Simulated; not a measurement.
# B2W: relaxation and properties, part 2 of 3

This session takes B2W and sets out to relax cell and atoms.

DFT PBE, scalar-relativistic, plane waves, PAW. The steps go on from the part before.

## Step 3: Coarse relaxation

File input.yaml:

```yaml
crystal:
  lattice:
    - [2.9831, 0.0, 0.0]
    - [-1.49155, 2.583440382, 0.0]
    - [0.0, 0.0, 13.879]
  atoms:
    - { symbol: B, position: [0.3333333333, 0.6666666667, 0.9757] }
    - { symbol: B, position: [0.6666666667, 0.3333333333, 0.4757] }
    - { symbol: B, position: [0.3333333333, 0.6666666667, 0.5243] }
    - { symbol: B, position: [0.6666666667, 0.3333333333, 0.0243] }
    - { symbol: B, position: [0.3333333333, 0.6666666667, 0.75] }
    - { symbol: B, position: [0.6666666667, 0.3333333333, 0.25] }
    - { symbol: B, position: [0.0, 0.0, 0.25] }
    - { symbol: B, position: [0.0, 0.0, 0.75] }
    - { symbol: W, position: [0.3333333333, 0.6666666667, 0.13759] }
    - { symbol: W, position: [0.6666666667, 0.3333333333, 0.63759] }
    - { symbol: W, position: [0.3333333333, 0.6666666667, 0.36241] }
    - { symbol: W, position: [0.6666666667, 0.3333333333, 0.86241] }
basis:
  ecutwfc: 420
kpoints:
  mp_grid: { grid: [9, 9, 2] }
hamiltonian:
  xc: pbe
scf:
  occupations: { method: gaussian, width: 0.1 }
output:
  forces: true
  stress: true
  eigenvalues: true
relax:
  adjacent_minimum: "off"
  f_tol: 0.05
  max_steps: 80
  cell: { stress_tol: 0.5 }
```

On the command line:

```sh
dft run input.yaml --threads 2 --pin off --max-ram 5120MiB --backend cpu --events-out ev --progress --plain --runs-dir out
```

Output:

```text
Warning: RAYON_NUM_THREADS=2 ignored (pool sized by the plan → 2); use --threads N
Engine: dft, aarch64-unknown-linux-gnu
Pseudopotentials: kind: paw
Pseudopotential: B, paw, valence charge 3, recommended cutoff 420 eV (normal), B.paw
Pseudopotential: W, paw, valence charge 14, recommended cutoff 420 eV (normal), W.paw
Functional definition: PBE
  parameter kappa = 0.804
  parameter beta = 0.06672455060314922
  exchange = pbe_x(kappa = kappa, mu = beta*pi^2/3)
  correlation = pbe_c(beta = beta)
Crystal: 12 atoms, lattice volume = 106.961 Å³
Basis set: ecut = 420 eV, 2027 PW (Γ), exchange–correlation on 40×40×192 points (8 copies of the dense FFT grid, shifted against one another)
Bands: 52, of which v1, the nominal top of the filled ones, is band 40 counted from 1 (39 counted from 0)
Symmetry: 24 space group operations
Space group: P63/mmc (ITA 194), of the structure as read, at distance tolerance 4.7e-5 Å
k-points: 24 of 162
Non-local potential: B, projectors of the file, l = 0: 2, l = 1: 2, l = 2: 1
Non-local potential: W, projectors of the file, l = 0: 3, l = 1: 2, l = 2: 2, l = 3: 1
PAW form: soft (Blöchl's): semilocal exchange-correlation on the pseudo side does not see the compensation charge
PAW one-centre angular grid: B, 110 points (default); XC on 64 Gauss nodes
PAW one-centre angular grid: W, 590 points (default); XC on 64 Gauss nodes
Initial density: superposition of atomic densities (neutral atoms: chi_scale 0, normalization atom), corrected by the library's trained network
Initial wavefunctions: pseudopotential atomic-orbital guess
Functional: x = pbe(κ = 0.804, μ = 0.2195149727645171), c = pbe(β = 0.06672455060314922)
SCF iter   1: F=—  HF=-42790.456683 eV  |F-HF|=—  |Δ(HF+E_count)|=         —  Δρ=7.70e-3  dr2=1.99e-1  ethr=1.77e-3  ⟨swp⟩=6.2  Hψ=5116  notcnv=0  defer=3
preconditioner: auto → Kerker (q_TF=auto, 2.599 Å⁻¹)  [metal: Δε(μ)=0.097 eV  Ē_g=8.933 eV  σ=0.100 eV  W_gap=0.48  n_scr=40 (ndim 8)  ℏωp=24.9 eV  f_vac=0.000  D(μ)=2.04/eV (n_scr^D=8)]
SCF iter   2: F=—  HF=-42790.437667 eV  |F-HF|=—  |Δ(HF+E_count)|=   1.90e-2  Δρ=4.64e-3  dr2=8.83e-2  ethr=2.48e-4  ⟨swp⟩=1.0  Hψ=1440  notcnv=0  defer=3
preconditioner: auto → Resta (q_TF=auto, 2.599 Å⁻¹)  ε∞=8.7  [insulator: Δε(μ)=0.107 eV  Ē_g=8.942 eV  σ=0.100 eV  W_gap=0.52  n_scr=40 (ndim 8)  ℏωp=24.9 eV  f_vac=0.000  D(μ)=1.99/eV (n_scr^D=8)  ε∞_Penn≈8.7]
SCF iter   3: F=—  HF=-42790.422921 eV  |F-HF|=—  |Δ(HF+E_count)|=   1.47e-2  Δρ=6.44e-4  dr2=9.16e-4  ethr=1.10e-4  ⟨swp⟩=2.0  Hψ=1589  notcnv=0  defer=3
SCF iter   4: F=—  HF=-42790.422830 eV  |F-HF|=—  |Δ(HF+E_count)|=   9.09e-5  Δρ=1.32e-4  dr2=2.08e-5  ethr=1.15e-6  ⟨swp⟩=2.0  Hψ=1696  notcnv=0  defer=3
SCF iter   5: F=—  HF=-42790.422835 eV  |F-HF|=—  |Δ(HF+E_count)|=   5.08e-6  Δρ=3.01e-5  dr2=1.21e-6  ethr=2.60e-8  ⟨swp⟩=2.0  Hψ=1904  notcnv=0  defer=3
SCF iter   6: F=-42790.422835 eV  HF=-42790.422835 eV  |F-HF|=1.37e-8  |Δ(HF+E_count)|=   9.08e-8  Δρ=6.42e-6  dr2=4.28e-8  ethr=1.25e-10  ⟨swp⟩=11.3  Hψ=5867  notcnv=0
SCF 1 converged in 6 iterations: F = -42790.422835 eV  dr2 = 4.28e-8
relax step   1: F+E_penalty+E_count = -42790.42283539 eV  Δ(F+E_penalty+E_count) = +0.000e0 eV  max|allowed force component| = 1.084e0 eV/Å  Δτ_max = 0.0000 Å  P = +12.406 GPa  Ω = 106.961 Å³  (6 SCF iters, dr2 threshold 1.00e-7 eV, accepted)
Crystal: 12 atoms, lattice volume = 111.253 Å³
Basis set: ecut = 420 eV, 2123 PW (Γ), exchange–correlation on 40×40×192 points (8 copies of the dense FFT grid, shifted against one another)
Initial density: handed on by an earlier stage of this run
Initial wavefunctions: those handed on with the density
iter 1 solved again at ethr=2.11e-4 eV; its pass at ethr=3.10e-3 eV (dr2=1.68e-1 eV) is discarded
SCF iter   1: F=—  HF=-42790.679227 eV  |F-HF|=—  |Δ(HF+E_count)|=         —  Δρ=6.87e-3  dr2=1.68e-1  ethr=2.11e-4  ⟨swp⟩=1.0  Hψ=5762  notcnv=0
preconditioner: auto → Resta (q_TF=auto, 2.582 Å⁻¹)  ε∞=9.1  [insulator: Δε(μ)=0.139 eV  Ē_g=8.582 eV  σ=0.100 eV  W_gap=0.60  n_scr=40 (ndim 8)  ℏωp=24.4 eV  f_vac=0.000  D(μ)=2.06/eV (n_scr^D=8)  ε∞_Penn≈9.1]
SCF iter   2: F=—  HF=-42790.656173 eV  |F-HF|=—  |Δ(HF+E_count)|=   2.31e-2  Δρ=3.70e-3  dr2=4.66e-2  ethr=2.10e-4  ⟨swp⟩=1.1  Hψ=1253  notcnv=0
SCF iter   3: F=—  HF=-42790.646728 eV  |F-HF|=—  |Δ(HF+E_count)|=   9.45e-3  Δρ=4.62e-4  dr2=2.86e-4  ethr=5.82e-5  ⟨swp⟩=2.0  Hψ=1660  notcnv=0
SCF iter   4: F=—  HF=-42790.646641 eV  |F-HF|=—  |Δ(HF+E_count)|=   8.68e-5  Δρ=8.07e-5  dr2=1.17e-5  ethr=3.57e-7  ⟨swp⟩=2.0  Hψ=1872  notcnv=0  defer=1
iter 5 did not close the SCF: its close was put off for the readings that it lacked (scf_convergence_deferred on its scf_iter line)
SCF iter   5: F=-42790.646641 eV  HF=-42790.646641 eV  |F-HF|=7.26e-8  |Δ(HF+E_count)|=   1.68e-7  Δρ=1.83e-5  dr2=4.57e-7  ethr=1.47e-8  ⟨swp⟩=2.0  Hψ=1736  notcnv=0  defer=1
SCF iter   6: F=-42790.646641 eV  HF=-42790.646641 eV  |F-HF|=3.86e-10  |Δ(HF+E_count)|=   1.37e-7  Δρ=2.72e-6  dr2=9.14e-9  ethr=5.71e-10  ⟨swp⟩=5.1  Hψ=4987  notcnv=0
SCF 2 converged in 6 iterations: F = -42790.646641 eV  dr2 = 9.14e-9
relax step   2: F+E_penalty+E_count = -42790.64664124 eV  Δ(F+E_penalty+E_count) = -2.238e-1 eV  max|allowed force component| = 6.827e-2 eV/Å  Δτ_max = 0.0319 Å  P = -1.255 GPa  Ω = 111.253 Å³  energy of the carried Pulay correction = -5.822e-3 eV  (6 SCF iters, dr2 threshold 1.20e-6 eV, accepted)
Crystal: 12 atoms, lattice volume = 110.866 Å³
iter 1 solved again at ethr=1.50e-6 eV; its pass at ethr=3.10e-3 eV (dr2=1.20e-3 eV) is discarded
SCF iter   1: F=—  HF=-42790.649986 eV  |F-HF|=—  |Δ(HF+E_count)|=         —  Δρ=8.32e-4  dr2=1.22e-3  ethr=1.50e-6  ⟨swp⟩=2.0  Hψ=5260  notcnv=0
preconditioner: auto → Resta (q_TF=auto, 2.584 Å⁻¹)  ε∞=9.0  [insulator: Δε(μ)=0.107 eV  Ē_g=8.633 eV  σ=0.100 eV  W_gap=0.50  n_scr=40 (ndim 8)  ℏωp=24.4 eV  f_vac=0.000  D(μ)=2.20/eV (n_scr^D=8)  ε∞_Penn≈9.0]
SCF iter   2: F=—  HF=-42790.649780 eV  |F-HF|=—  |Δ(HF+E_count)|=   2.07e-4  Δρ=4.40e-4  dr2=3.23e-4  ethr=1.50e-6  ⟨swp⟩=1.0  Hψ=1249  notcnv=0
SCF iter   3: F=—  HF=-42790.649650 eV  |F-HF|=—  |Δ(HF+E_count)|=   1.30e-4  Δρ=4.45e-5  dr2=2.16e-6  ethr=4.03e-7  ⟨swp⟩=2.1  Hψ=1607  notcnv=0
iter 4 did not close the SCF: its close was put off for the readings that it lacked (scf_convergence_deferred on its scf_iter line)
SCF iter   4: F=-42790.649649 eV  HF=-42790.649649 eV  |F-HF|=1.69e-8  |Δ(HF+E_count)|=   2.09e-7  Δρ=7.52e-6  dr2=8.20e-8  ethr=2.70e-9  ⟨swp⟩=2.0  Hψ=1822  notcnv=0
iter 5 did not close the SCF: its close was put off for the readings that it lacked (scf_convergence_deferred on its scf_iter line)
SCF iter   5: F=-42790.649649 eV  HF=-42790.649649 eV  |F-HF|=2.47e-10  |Δ(HF+E_count)|=   1.56e-8  Δρ=1.83e-6  dr2=5.43e-9  ethr=1.02e-10  ⟨swp⟩=2.0  Hψ=1731  notcnv=0
SCF iter   6: F=-42790.649649 eV  HF=-42790.649649 eV  |F-HF|=2.18e-11  |Δ(HF+E_count)|=   1.64e-9  Δρ=2.75e-7  dr2=6.48e-11  ethr=6.79e-12  ⟨swp⟩=1.4  Hψ=3121  notcnv=0
SCF 3 converged in 6 iterations: F = -42790.649649 eV  dr2 = 6.48e-11
relax step   3: F+E_penalty+E_count = -42790.64964939 eV  Δ(F+E_penalty+E_count) = -3.008e-3 eV  max|allowed force component| = 1.889e-2 eV/Å  Δτ_max = 0.0026 Å  P = -0.190 GPa  Ω = 110.866 Å³  energy of the carried Pulay correction = -5.306e-3 eV  (6 SCF iters, dr2 threshold 1.20e-6 eV, accepted)
Basis set: ecut = 420 eV, 2123 PW (Γ), exchange–correlation on 48×48×192 points (8 copies of the dense FFT grid, shifted against one another)
Initial wavefunctions: pseudopotential atomic-orbital guess (no wavefunctions were taken with the density)
iter 1 solved again at ethr=4.90e-8 eV; its pass at ethr=3.10e-3 eV (dr2=3.92e-5 eV) is discarded
SCF iter   1: F=—  HF=-42790.655505 eV  |F-HF|=—  |Δ(HF+E_count)|=         —  Δρ=1.72e-4  dr2=2.20e-6  ethr=4.90e-8  ⟨swp⟩=3.7  Hψ=8536  notcnv=0
preconditioner: auto → Resta (q_TF=auto, 2.584 Å⁻¹)  ε∞=9.0  [insulator: Δε(μ)=0.108 eV  Ē_g=8.629 eV  σ=0.100 eV  W_gap=0.50  n_scr=40 (ndim 8)  ℏωp=24.4 eV  f_vac=0.000  D(μ)=2.17/eV (n_scr^D=8)  ε∞_Penn≈9.0]
SCF iter   2: F=—  HF=-42790.655497 eV  |F-HF|=—  |Δ(HF+E_count)|=   7.70e-6  Δρ=8.96e-5  dr2=5.84e-7  ethr=2.75e-9  ⟨swp⟩=2.0  Hψ=1572  notcnv=0
iter 3 did not close the SCF: its close was put off for the readings that it lacked (scf_convergence_deferred on its scf_iter line)
SCF iter   3: F=-42790.655508 eV  HF=-42790.655508 eV  |F-HF|=1.75e-9  |Δ(HF+E_count)|=   1.10e-5  Δρ=3.01e-6  dr2=2.72e-9  ethr=7.30e-10  ⟨swp⟩=2.6  Hψ=2323  notcnv=0
iter 4 did not close the SCF: its close was put off for the readings that it lacked (scf_convergence_deferred on its scf_iter line)
SCF iter   4: F=-42790.655508 eV  HF=-42790.655508 eV  |F-HF|=2.18e-11  |Δ(HF+E_count)|=   2.60e-9  Δρ=3.82e-7  dr2=9.08e-11  ethr=3.40e-12  ⟨swp⟩=2.2  Hψ=1895  notcnv=0
iter 5 did not close the SCF: its close was put off for the readings that it lacked (scf_convergence_deferred on its scf_iter line)
SCF iter   5: F=-42790.655508 eV  HF=-42790.655508 eV  |F-HF|=7.28e-12  |Δ(HF+E_count)|=  2.91e-11  Δρ=3.40e-8  dr2=7.35e-13  ethr=1.00e-12  ⟨swp⟩=1.0  Hψ=1248  notcnv=0
iter 6 did not close the SCF: its close was put off for the readings that it lacked (scf_convergence_deferred on its scf_iter line)
SCF iter   6: F=-42790.655508 eV  HF=-42790.655508 eV  |F-HF|=0.00e0  |Δ(HF+E_count)|=    0.00e0  Δρ=1.15e-8  dr2=1.99e-13  ethr=1.00e-12  ⟨swp⟩=1.0  Hψ=1248  notcnv=0
SCF iter   7: F=-42790.655508 eV  HF=-42790.655508 eV  |F-HF|=1.46e-11  |Δ(HF+E_count)|=    0.00e0  Δρ=2.96e-9  dr2=1.22e-14  ethr=1.00e-12  ⟨swp⟩=1.4  Hψ=2705  notcnv=0
SCF 4 converged in 7 iterations: F = -42790.655508 eV  dr2 = 1.22e-14
relax step   4: F+E_penalty+E_count = -42790.65550801 eV  Δ(F+E_penalty+E_count) = -5.859e-3 eV  max|allowed force component| = 1.954e-2 eV/Å  Δτ_max = 0.0000 Å  P = -0.138 GPa  Ω = 110.866 Å³  stress off target by 1.46e-1 GPa  SCF on the basis re-selected at this cell (its energy is not comparable with the rows above)  (7 SCF iters)
basis re-selected at this cell: Δ(F+E_penalty+E_count) = -5.859e-3 eV, ΔP = +0.052 GPa vs the last step (what re-selecting the basis moved, of the pressure what is left beyond the Pulay correction that the steps carried, after the strain that the cell walked since its last selection, with what the two solves' SCF thresholds leave and, on support functions, any second-order correction that the steps lacked; it is no measure of the basis error at this ecutwfc). The dense FFT grid was sized anew with the basis: this SCF ran on 24×24×96 points, the steps before it on 20×20×96, so part of this shift can come from that change (see relax.cell in the input reference). This SCF's stress stands 1.46e-1 GPa from its target on what of the cell is left free (relax.cell.stress_tol is 5.00e-1 GPa) and its largest allowed force component is 1.95e-2 eV/Å (relax.f_tol is 5.00e-2 eV/Å): within both
SCF converged after 7 iterations
Free energy (F): -42790.655508 eV
Harris-Foulkes:  -42790.655508 eV  (|F-HF|=1.46e-11)
Internal energy: -42790.644643 eV  (E = F + TS)
E sigma→0 (E₀):  -42790.650075 eV
Entropy (-TS):   -0.010865 eV (-0.905 meV/atom)
Fermi energy:    18.911090 eV
--- Per-component energies (eV) ---
  E_band       = -307.771670
  E_kinetic    = 2211.813406
  E_local      = -3173.966471  (includes V_loc(G=0)·N_el)
  E_nonlocal   = 89.416891
  E_hartree    = 1179.957744
  E_xc         = -1333.299940
  E_vxc        = -1271.681357  (∫ρ·V_xc dr)
  E_paw        = -34879.764739  (= ΣΔE_a)
  E_vpaw       = -523.269381  (= ΣTr[D̂ρ^β])
  E_aug_tail   = -0.000246  (compensation charges beyond the density's cutoff)
  E_ewald      = -6884.801288
  E_smearing   = -0.010865  (= −TS)
  E_closure    = 0.000000  (closes the sum)
  Σ components = -42790.655508   (vs F -42790.655508, Δ=0.00e0)
--- Forces (eV/Å), atoms counted from 1 ---
  atom   1  B     -0.00000000    -0.00000000     0.01953905
  atom   2  B      0.00000000     0.00000000     0.01953905
  atom   3  B     -0.00000000    -0.00000000    -0.01953905
  atom   4  B      0.00000000     0.00000000    -0.01953905
  atom   5  B      0.00000000     0.00000000     0.00000000
  atom   6  B      0.00000000    -0.00000000    -0.00000000
  atom   7  B     -0.00000000     0.00000000    -0.00000000
  atom   8  B      0.00000000    -0.00000000     0.00000000
  atom   9  W      0.00000000     0.00000000    -0.01587845
  atom  10  W      0.00000000    -0.00000000    -0.01587845
  atom  11  W     -0.00000000     0.00000000     0.01587845
  atom  12  W     -0.00000000    -0.00000000     0.01587845
  max |Σ_I F_I| component: 6.71e-17 eV/Å
--- Stress (GPa, compression-positive) ---
       -0.145736      -0.000000      -0.000000
        0.000000      -0.145736       0.000000
       -0.000000       0.000000      -0.122040
  P = ⅓ Tr σ = -0.1378 GPa (-1.378 kbar)
--- Band table (eV; the first three rows and the last of 24) ---
  k-point 0: bands = ["-55.6825", "-55.6824", "-55.6786", "-55.6784", "-20.2106", "-20.1953", "-20.0822", "-20.0664", "-19.7122", "-19.7122", "-19.7112", "-19.7112", "-19.7017", "-19.7017", "-19.7006", "-19.7006", "3.6428", "3.9279", "5.8673", "6.8194", "8.7884", "10.2651", "11.8889", "13.0216", "14.4827", "14.4827", "14.5297", "14.5297", "14.8814", "15.2741", "16.4233", "16.4233", "16.5680", "16.5680", "16.9916", "16.9916", "17.0548", "17.4076", "17.4863", "17.4863", "18.2194", "18.2194", "19.3262", "19.3262", "19.6439", "19.6439", "19.7420", "19.7420", "21.3557", "21.3557", "22.5015", "22.5015"]
  k-point 1: bands = ["-55.6824", "-55.6824", "-55.6785", "-55.6785", "-20.2035", "-20.2035", "-20.0739", "-20.0739", "-19.7117", "-19.7117", "-19.7117", "-19.7117", "-19.7011", "-19.7011", "-19.7011", "-19.7011", "3.7698", "3.7698", "6.2955", "6.2955", "9.4972", "9.4972", "12.5298", "12.5298", "14.5064", "14.5064", "14.5064", "14.5064", "15.0893", "15.0893", "16.4583", "16.4583", "16.4583", "16.4583", "17.2325", "17.2325", "17.2702", "17.2702", "17.2702", "17.2702", "18.5886", "18.5886", "18.5886", "18.5886", "19.8967", "19.8967", "19.8967", "19.8967", "21.8567", "21.8567", "21.8567", "21.8567"]
  k-point 2: bands = ["-55.6784", "-55.6783", "-55.6745", "-55.6743", "-20.1984", "-20.1840", "-20.0713", "-20.0564", "-19.7794", "-19.7785", "-19.7680", "-19.7670", "-19.7280", "-19.7268", "-19.7171", "-19.7159", "3.8873", "4.1483", "6.1097", "6.9389", "9.1759", "10.5359", "12.0341", "13.2776", "13.7008", "13.7066", "14.2383", "14.2976", "14.5140", "15.1422", "15.8018", "16.0061", "16.2356", "16.2491", "16.4136", "16.7235", "17.0457", "17.1051", "17.3672", "17.5044", "18.1955", "18.6291", "19.3667", "19.5241", "19.7029", "20.1485", "20.2590", "20.6875", "21.1984", "21.3779", "22.4441", "22.4980"]
  k-point 23: bands = ["-55.6427", "-55.6427", "-55.6389", "-55.6389", "-20.1067", "-20.1067", "-20.0966", "-20.0966", "-20.0911", "-20.0911", "-20.0860", "-20.0860", "-20.0795", "-20.0795", "-19.9726", "-19.9726", "8.2128", "8.2128", "8.2227", "8.2227", "9.4407", "9.4407", "10.6438", "10.6438", "11.2189", "11.2189", "12.1382", "12.1382", "13.7637", "13.7637", "13.9122", "13.9122", "14.5907", "14.5907", "15.2105", "15.2105", "16.4056", "16.4056", "18.8913", "18.8913", "20.2199", "20.2199", "20.3493", "20.3493", "21.5441", "21.5441", "22.0911", "22.0911", "23.6571", "23.6571", "24.2726", "24.2726"]
--- Relaxed structure (3 steps of the walk, 3 accepted, 1 SCFs on fresh bases) ---
  F+E_penalty+E_count = -42790.65550801 eV   max|allowed force component| = 1.954e-2 eV/Å   (the final SCF, on the basis selected at the relaxed cell)
  cell:  # Å, volume = 110.8658 Å³
    - [3.016426403229988, 0.0, 0.0]
    - [-1.508213201614994, 2.6123018938432923, 0.0]
    - [0.0, 0.0, 14.06959355387525]
  atoms:
    - { symbol: B, position: [0.3333333333333334, 0.6666666666666669, 0.9770915999193756] }
    - { symbol: B, position: [0.6666666666666667, 0.3333333333333334, 0.47709159991937544] }
    - { symbol: B, position: [0.3333333333333334, 0.6666666666666669, 0.5229084000806248] }
    - { symbol: B, position: [0.6666666666666667, 0.3333333333333334, 0.02290840008062468] }
    - { symbol: B, position: [0.3333333333333334, 0.6666666666666669, 0.7500000000000003] }
    - { symbol: B, position: [0.6666666666666667, 0.3333333333333334, 0.25000000000000006] }
    - { symbol: B, position: [-1.39626113542935e-32, 8.11756188306629e-34, 0.25000000000000006] }
    - { symbol: B, position: [1.3708645528270305e-32, -1.1762181504034824e-33, 0.7500000000000003] }
    - { symbol: W, position: [0.3333333333333334, 0.6666666666666669, 0.13510919402275748] }
    - { symbol: W, position: [0.6666666666666667, 0.3333333333333334, 0.6351091940227576] }
    - { symbol: W, position: [0.3333333333333334, 0.6666666666666669, 0.36489080597724266] }
    - { symbol: W, position: [0.6666666666666667, 0.3333333333333334, 0.8648908059772427] }
```

Wall time 14 s (2 threads of Arm Neoverse V2, shared host); peak memory 0.46 GiB.

The steps of the relaxation:

```
step  energy from step 1 (eV/cell)  largest force component (eV/Å)  pressure (GPa)  volume (Å³)
   1                        0.0000                          1.0842           12.41       106.96
   2                       -0.2238                          0.0683           -1.26       111.25
   3                       -0.2268                          0.0189           -0.19       110.87
   4                       -0.2327                          0.0195           -0.14       110.87
```

Step 1 is the start. Step 4 repeats the geometry before it on a plane-wave basis chosen anew for that cell, so its energy need not be comparable with the rows above.

|  | before | after | change |
| --- | --- | --- | --- |
| a (Å) | 2.983 | 3.016 | +1.1 % |
| b (Å) | 2.983 | 3.016 | +1.1 % |
| c (Å) | 13.879 | 14.070 | +1.4 % |
| volume (Å³/atom) | 8.91 | 9.24 | +3.7 % |
| shortest distance (Å) | 1.722 | 1.742 | +1.1 % |
| space group (0.01 Å) | P6_3/mmc | P6_3/mmc | same |

Forces and stress were held to the start's 24 operations: a distortion of lower symmetry was not tested.

(Continued in part 3 of 3.)
